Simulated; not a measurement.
# GePH4BrO: a short trajectory

What does GePH4BrO do in its first 15 fs with a Langevin thermostat, with the temperature set to 1000 K?

Method: r2SCAN/6-31G* with D3(BJ) dispersion; program: unnamed code, Gaussian basis.

### Step 1. The relaxed structure

The geometry comes from an earlier relaxation with PBE0-D4/def2-TZVP; it is a stationary point, not always the lowest conformer.

SMILES `[OH][GeH]([PH2])[Br]`, 8 atoms, charge 0, spin multiplicity 1.

Atoms are counted from 1 here; the program's logs count them from 0.

Bond lengths: O1–Ge2 1.770 Å, O1–H5 0.961 Å, Ge2–P3 2.301 Å, Ge2–Br4 2.318 Å, Ge2–H6 1.540 Å, P3–H7 1.423 Å, P3–H8 1.421 Å. Angles: Ge2–O1–H5 113.2°, O1–Ge2–P3 104.8°, O1–Ge2–Br4 109.1°, O1–Ge2–H6 110.2°, P3–Ge2–Br4 108.1°, P3–Ge2–H6 119.1°, Br4–Ge2–H6 105.3°, Ge2–P3–H7 92.2°, Ge2–P3–H8 91.4°, H7–P3–H8 92.9°.

Coordinates:

```mol
BrGeH4OP
  3D, bonds by distance, orders not assigned

  8  7  0  0  0  0  0  0  0  0999 V2000
    0.1805    1.4788   -1.1240 O   0  0
   -0.3860    0.2496    0.0171 Ge  0  0
    1.1674   -1.4415   -0.1242 P   0  0
   -2.4229   -0.5821   -0.7141 Br  0  0
   -0.4076    2.2359   -1.1868 H   0  0
   -0.6761    0.8890    1.3880 H   0  0
    2.0741   -0.7524    0.7286 H   0  0
    0.5629   -2.1344    0.9596 H   0  0
  1  2  8  0
  2  3  8  0
  2  4  8  0
  1  5  8  0
  2  6  8  0
  3  7  8  0
  3  8  8  0
M  END
```

### Step 2. Dynamics

File in.yaml:

```yaml
crystal:
  periodic: [false, false, false]
  atoms:
    - {symbol: O, position_ang: [0.180539, 1.478755, -1.124033]}
    - {symbol: Ge, position_ang: [-0.386027, 0.249606, 0.017071]}
    - {symbol: P, position_ang: [1.167416, -1.441457, -0.124243]}
    - {symbol: Br, position_ang: [-2.422881, -0.582090, -0.714081]}
    - {symbol: H, position_ang: [-0.407604, 2.235855, -1.186831]}
    - {symbol: H, position_ang: [-0.676129, 0.888963, 1.388004]}
    - {symbol: H, position_ang: [2.074111, -0.752448, 0.728611]}
    - {symbol: H, position_ang: [0.562875, -2.134385, 0.959600]}
basis:
  gaussian: {orbitals: "6-31G*"}
hamiltonian: {xc: {name: r2SCAN}, dispersion: d3bj}
md: {timestep: 0.5 fs, n_steps: 30, ensemble: nvt_langevin, temperature: 1000, initial_velocities: maxwell_boltzmann, friction: 0.01, seed: 191}
```

On the command line:

```bash
dft run in.yaml --threads 4 --pin off --events-out ev --progress --plain --max-ram 10444MiB
```

What it wrote:

```text
Warning: the engine holds no damping parameters fitted to this dispersion correction and functional, so the run takes those fitted to r2scan beside the three-body term, which d3bj leaves out (hamiltonian.dispersion, under Limitations)
Functional definition: r2SCAN
  name "r2SCAN"
  cite "Furness, Kaplan, Ning, Perdew & Sun, J. Phys. Chem. Lett. 11, 8208 (2020) doi:10.1021/acs.jpclett.0c02405"
  cite "Furness, Kaplan, Ning, Perdew & Sun, J. Phys. Chem. Lett. 11, 9248 (2020) doi:10.1021/acs.jpclett.0c03077"
  parent r2scan
  parameter k0 = 0.174
  parameter k1 = 0.065
  parameter a1 = 4.9479
  exchange = r2scan_x(k0 = k0, k1 = k1, a1 = a1)
  correlation = r2scan_c
1242 factors; their error is unknown
mean field evaluation 1: about -137943.4218 eV, gradient 5.3e1 eV
mean field evaluation 2: about -137910.2941 eV, gradient 1.3e2 eV
mean field evaluation 4: about -137948.1558 eV, gradient 7.8e0 eV
mean field evaluation 8: about -137948.2660 eV, gradient 1.6e-1 eV
mean field evaluation 16: about -137948.2321 eV, gradient 1.2e-4 eV
mean field -137948.23212152 eV, -5069.5040257958 hartree, gradient 4.4e-5 eV, S^2 0.000000; 0 other end points of the search recorded, 0 dependent functions left out
the calculation of the forces begins
reference -137948.23213239 eV, -5069.5040261954 hartree; 47, 47 occupied and 65, 65 virtual orbitals, 1242 factors
md step     0: t =     0.00 fs  T =   875.0 K  F+E_penalty+E_count = -137948.29221848 eV  E_kin = 0.904820 eV  (28 SCF iters)
these checks for a lower state are left out or cut short: starts, cluster_reference, orbital_swaps, neighbouring_geometries, increment
1242 factors; their error is unknown
mean field -137948.21576003 eV, -5069.5034245221 hartree, gradient 7.9e-6 eV, S^2 0.000000; 0 other end points of the search recorded, 0 dependent functions left out
the calculation of the forces begins
reference -137948.21577094 eV, -5069.5034249229 hartree; 47, 47 occupied and 65, 65 virtual orbitals, 1242 factors
md step     1: t =     0.50 fs  T =   865.1 K  F+E_penalty+E_count = -137948.27584798 eV  E_kin = 0.894542 eV  (30 SCF iters)
these checks for a lower state are left out or cut short: starts, cluster_reference, orbital_swaps, neighbouring_geometries, increment
1242 factors; their error is unknown
mean field evaluation 32: about -137948.1835 eV, gradient 7.9e-6 eV
mean field -137948.18351758 eV, -5069.5022396341 hartree, gradient 7.9e-6 eV, S^2 0.000000; 0 other end points of the search recorded, 0 dependent functions left out
the calculation of the forces begins
reference -137948.18352852 eV, -5069.5022400359 hartree; 47, 47 occupied and 65, 65 virtual orbitals, 1242 factors
md step     2: t =     1.00 fs  T =   807.1 K  F+E_penalty+E_count = -137948.24359413 eV  E_kin = 0.834622 eV  (30 SCF iters)
[... from here on, the SCF cycles and remarks between the steps are left out ...]
md step     3: t =     1.50 fs  T =   728.3 K  F+E_penalty+E_count = -137948.19976721 eV  E_kin = 0.753165 eV  (30 SCF iters)
md step     4: t =     2.00 fs  T =   655.0 K  F+E_penalty+E_count = -137948.15383578 eV  E_kin = 0.677326 eV  (30 SCF iters)
md step     5: t =     2.50 fs  T =   592.9 K  F+E_penalty+E_count = -137948.11519808 eV  E_kin = 0.613084 eV  (30 SCF iters)
md step     6: t =     3.00 fs  T =   570.6 K  F+E_penalty+E_count = -137948.08528712 eV  E_kin = 0.589998 eV  (30 SCF iters)
md step     7: t =     3.50 fs  T =   510.5 K  F+E_penalty+E_count = -137948.06400083 eV  E_kin = 0.527907 eV  (30 SCF iters)
md step     8: t =     4.00 fs  T =   506.5 K  F+E_penalty+E_count = -137948.05449324 eV  E_kin = 0.523771 eV  (29 SCF iters)
md step     9: t =     4.50 fs  T =   504.7 K  F+E_penalty+E_count = -137948.05711335 eV  E_kin = 0.521858 eV  (31 SCF iters)
md step    10: t =     5.00 fs  T =   526.8 K  F+E_penalty+E_count = -137948.06269584 eV  E_kin = 0.544726 eV  (31 SCF iters)
md step    11: t =     5.50 fs  T =   497.2 K  F+E_penalty+E_count = -137948.06558135 eV  E_kin = 0.514135 eV  (31 SCF iters)
md step    12: t =     6.00 fs  T =   460.5 K  F+E_penalty+E_count = -137948.06532703 eV  E_kin = 0.476212 eV  (31 SCF iters)
md step    13: t =     6.50 fs  T =   484.3 K  F+E_penalty+E_count = -137948.05952909 eV  E_kin = 0.500830 eV  (32 SCF iters)
md step    14: t =     7.00 fs  T =   455.4 K  F+E_penalty+E_count = -137948.04699434 eV  E_kin = 0.470902 eV  (31 SCF iters)
md step    15: t =     7.50 fs  T =   458.1 K  F+E_penalty+E_count = -137948.02748337 eV  E_kin = 0.473699 eV  (31 SCF iters)
md step    16: t =     8.00 fs  T =   411.4 K  F+E_penalty+E_count = -137948.00135351 eV  E_kin = 0.425414 eV  (31 SCF iters)
md step    17: t =     8.50 fs  T =   390.7 K  F+E_penalty+E_count = -137947.97259187 eV  E_kin = 0.403980 eV  (31 SCF iters)
md step    18: t =     9.00 fs  T =   434.4 K  F+E_penalty+E_count = -137947.94216006 eV  E_kin = 0.449200 eV  (29 SCF iters)
md step    19: t =     9.50 fs  T =   438.2 K  F+E_penalty+E_count = -137947.91457243 eV  E_kin = 0.453112 eV  (31 SCF iters)
md step    20: t =    10.00 fs  T =   408.2 K  F+E_penalty+E_count = -137947.89490035 eV  E_kin = 0.422060 eV  (31 SCF iters)
md step    21: t =    10.50 fs  T =   405.5 K  F+E_penalty+E_count = -137947.88601484 eV  E_kin = 0.419310 eV  (31 SCF iters)
md step    22: t =    11.00 fs  T =   428.0 K  F+E_penalty+E_count = -137947.88584626 eV  E_kin = 0.442536 eV  (31 SCF iters)
md step    23: t =    11.50 fs  T =   482.6 K  F+E_penalty+E_count = -137947.89119438 eV  E_kin = 0.499050 eV  (31 SCF iters)
md step    24: t =    12.00 fs  T =   526.3 K  F+E_penalty+E_count = -137947.90084803 eV  E_kin = 0.544282 eV  (31 SCF iters)
md step    25: t =    12.50 fs  T =   570.5 K  F+E_penalty+E_count = -137947.91386915 eV  E_kin = 0.589892 eV  (31 SCF iters)
md step    26: t =    13.00 fs  T =   580.6 K  F+E_penalty+E_count = -137947.93060924 eV  E_kin = 0.600346 eV  (31 SCF iters)
md step    27: t =    13.50 fs  T =   603.5 K  F+E_penalty+E_count = -137947.95040913 eV  E_kin = 0.624081 eV  (31 SCF iters)
md step    28: t =    14.00 fs  T =   609.4 K  F+E_penalty+E_count = -137947.96954075 eV  E_kin = 0.630170 eV  (31 SCF iters)
md step    29: t =    14.50 fs  T =   673.1 K  F+E_penalty+E_count = -137947.98738150 eV  E_kin = 0.696057 eV  (31 SCF iters)
these checks for a lower state are left out or cut short: starts, cluster_reference, orbital_swaps, neighbouring_geometries, increment
1242 factors; their error is unknown
mean field -137947.94285022 eV, -5069.4933952715 hartree, gradient 7.5e-6 eV, S^2 0.000000; 0 other end points of the search recorded, 0 dependent functions left out
the calculation of the forces begins
reference -137947.94286120 eV, -5069.4933956753 hartree; 47, 47 occupied and 65, 65 virtual orbitals, 1242 factors
1242 factors; their error is unknown
mean field evaluation 256: about -137947.9756 eV, gradient 7.8e-1 eV
mean field -137947.94285022 eV, -5069.4933952715 hartree, gradient 7.4e-6 eV, S^2 0.000000; 1 other end points of the search recorded, 0 dependent functions left out
the calculation of the forces begins
reference -137947.94286120 eV, -5069.4933956753 hartree; 47, 47 occupied and 65, 65 virtual orbitals, 1242 factors
md step    30: t =    15.00 fs  T =   682.5 K  F+E_penalty+E_count = -137948.00263518 eV  E_kin = 0.705730 eV  (29 SCF iters)
Total energy: -137948.00264616 eV, -5069.4955927319 hartree
Atom 0 at     0.003808     1.393151    -1.241516 Å, force     0.000678     1.579523    -1.356400 eV/Å
Atom 1 at    -0.375259     0.254087     0.012711 Å, force    -0.608527     0.380956     0.545657 eV/Å
Atom 2 at     1.174341    -1.428198    -0.024960 Å, force    -0.395120    -0.756227    -0.724476 eV/Å
Atom 3 at    -2.433020    -0.579045    -0.708619 Å, force    -0.064710    -0.404144     0.119802 eV/Å
Atom 4 at    -0.726981     2.042426    -1.431744 Å, force     0.825099    -0.902210     0.365712 eV/Å
Atom 5 at    -0.778155     1.117303     1.221698 Å, force     0.107656    -0.213966     0.420738 eV/Å
Atom 6 at     2.252569    -1.052093     0.797427 Å, force    -0.065971     0.540576     0.451245 eV/Å
Atom 7 at     0.397043    -2.059723     0.979821 Å, force     0.200895    -0.224508     0.177721 eV/Å
Dipole moment:     0.240935     0.197266     0.446522 e Å
```

Wall time 98 s (4 threads of Arm Neoverse V1, shared host); peak memory 0.44 GiB.

### Step 3. The trajectory

Every 2 steps, with energies from the start:

| time (fs) | T (K) | potential (meV) | Ge2–H6 (Å) |
| --- | --- | --- | --- |
| 0.0 | 875 | 0.0 | 1.540 |
| 1.0 | 807 | 48.6 | 1.496 |
| 2.0 | 655 | 138.4 | 1.465 |
| 3.0 | 571 | 206.9 | 1.456 |
| 4.0 | 507 | 237.7 | 1.465 |
| 5.0 | 527 | 229.5 | 1.496 |
| 6.0 | 461 | 226.9 | 1.536 |
| 7.0 | 455 | 245.2 | 1.577 |
| 8.0 | 411 | 290.9 | 1.609 |
| 9.0 | 434 | 350.1 | 1.630 |
| 10.0 | 408 | 397.3 | 1.639 |
| 11.0 | 428 | 406.4 | 1.637 |
| 12.0 | 526 | 391.4 | 1.627 |
| 13.0 | 581 | 361.6 | 1.609 |
| 14.0 | 609 | 322.7 | 1.578 |
| 15.0 | 682 | 289.6 | 1.539 |

Positions (Å) and forces (eV/Å) at 15.0 fs:

```xyz
8

O     0.004    1.393   -1.242    0.001    1.580   -1.356
Ge   -0.375    0.254    0.013   -0.609    0.381    0.546
P     1.174   -1.428   -0.025   -0.395   -0.756   -0.724
Br   -2.433   -0.579   -0.709   -0.065   -0.404    0.120
H    -0.727    2.042   -1.432    0.825   -0.902    0.366
H    -0.778    1.117    1.222    0.108   -0.214    0.421
H     2.253   -1.052    0.797   -0.066    0.541    0.451
H     0.397   -2.060    0.980    0.201   -0.225    0.178
```

### Step 4. What came out

| quantity | value |
| --- | --- |
| length | 30 steps of 0.5 fs |
| temperature, first and last frame | 875, 682 K |
| temperature, second half | mean 506 K, from 391 to 682 K |
| swing of the potential | 406 meV |
| range of Ge2–H6 | 1.456 to 1.639 Å |

What this shows: From 875 K at the start the temperature swings between 391 and 875 K: with 8 atoms there is no steady value. The first value differs from the one set because the log counts other degrees of freedom than the draw of velocities did. Ge2–H6 swings most, by 0.18 Å; no bond breaks. A run of 15 fs gives no averages.
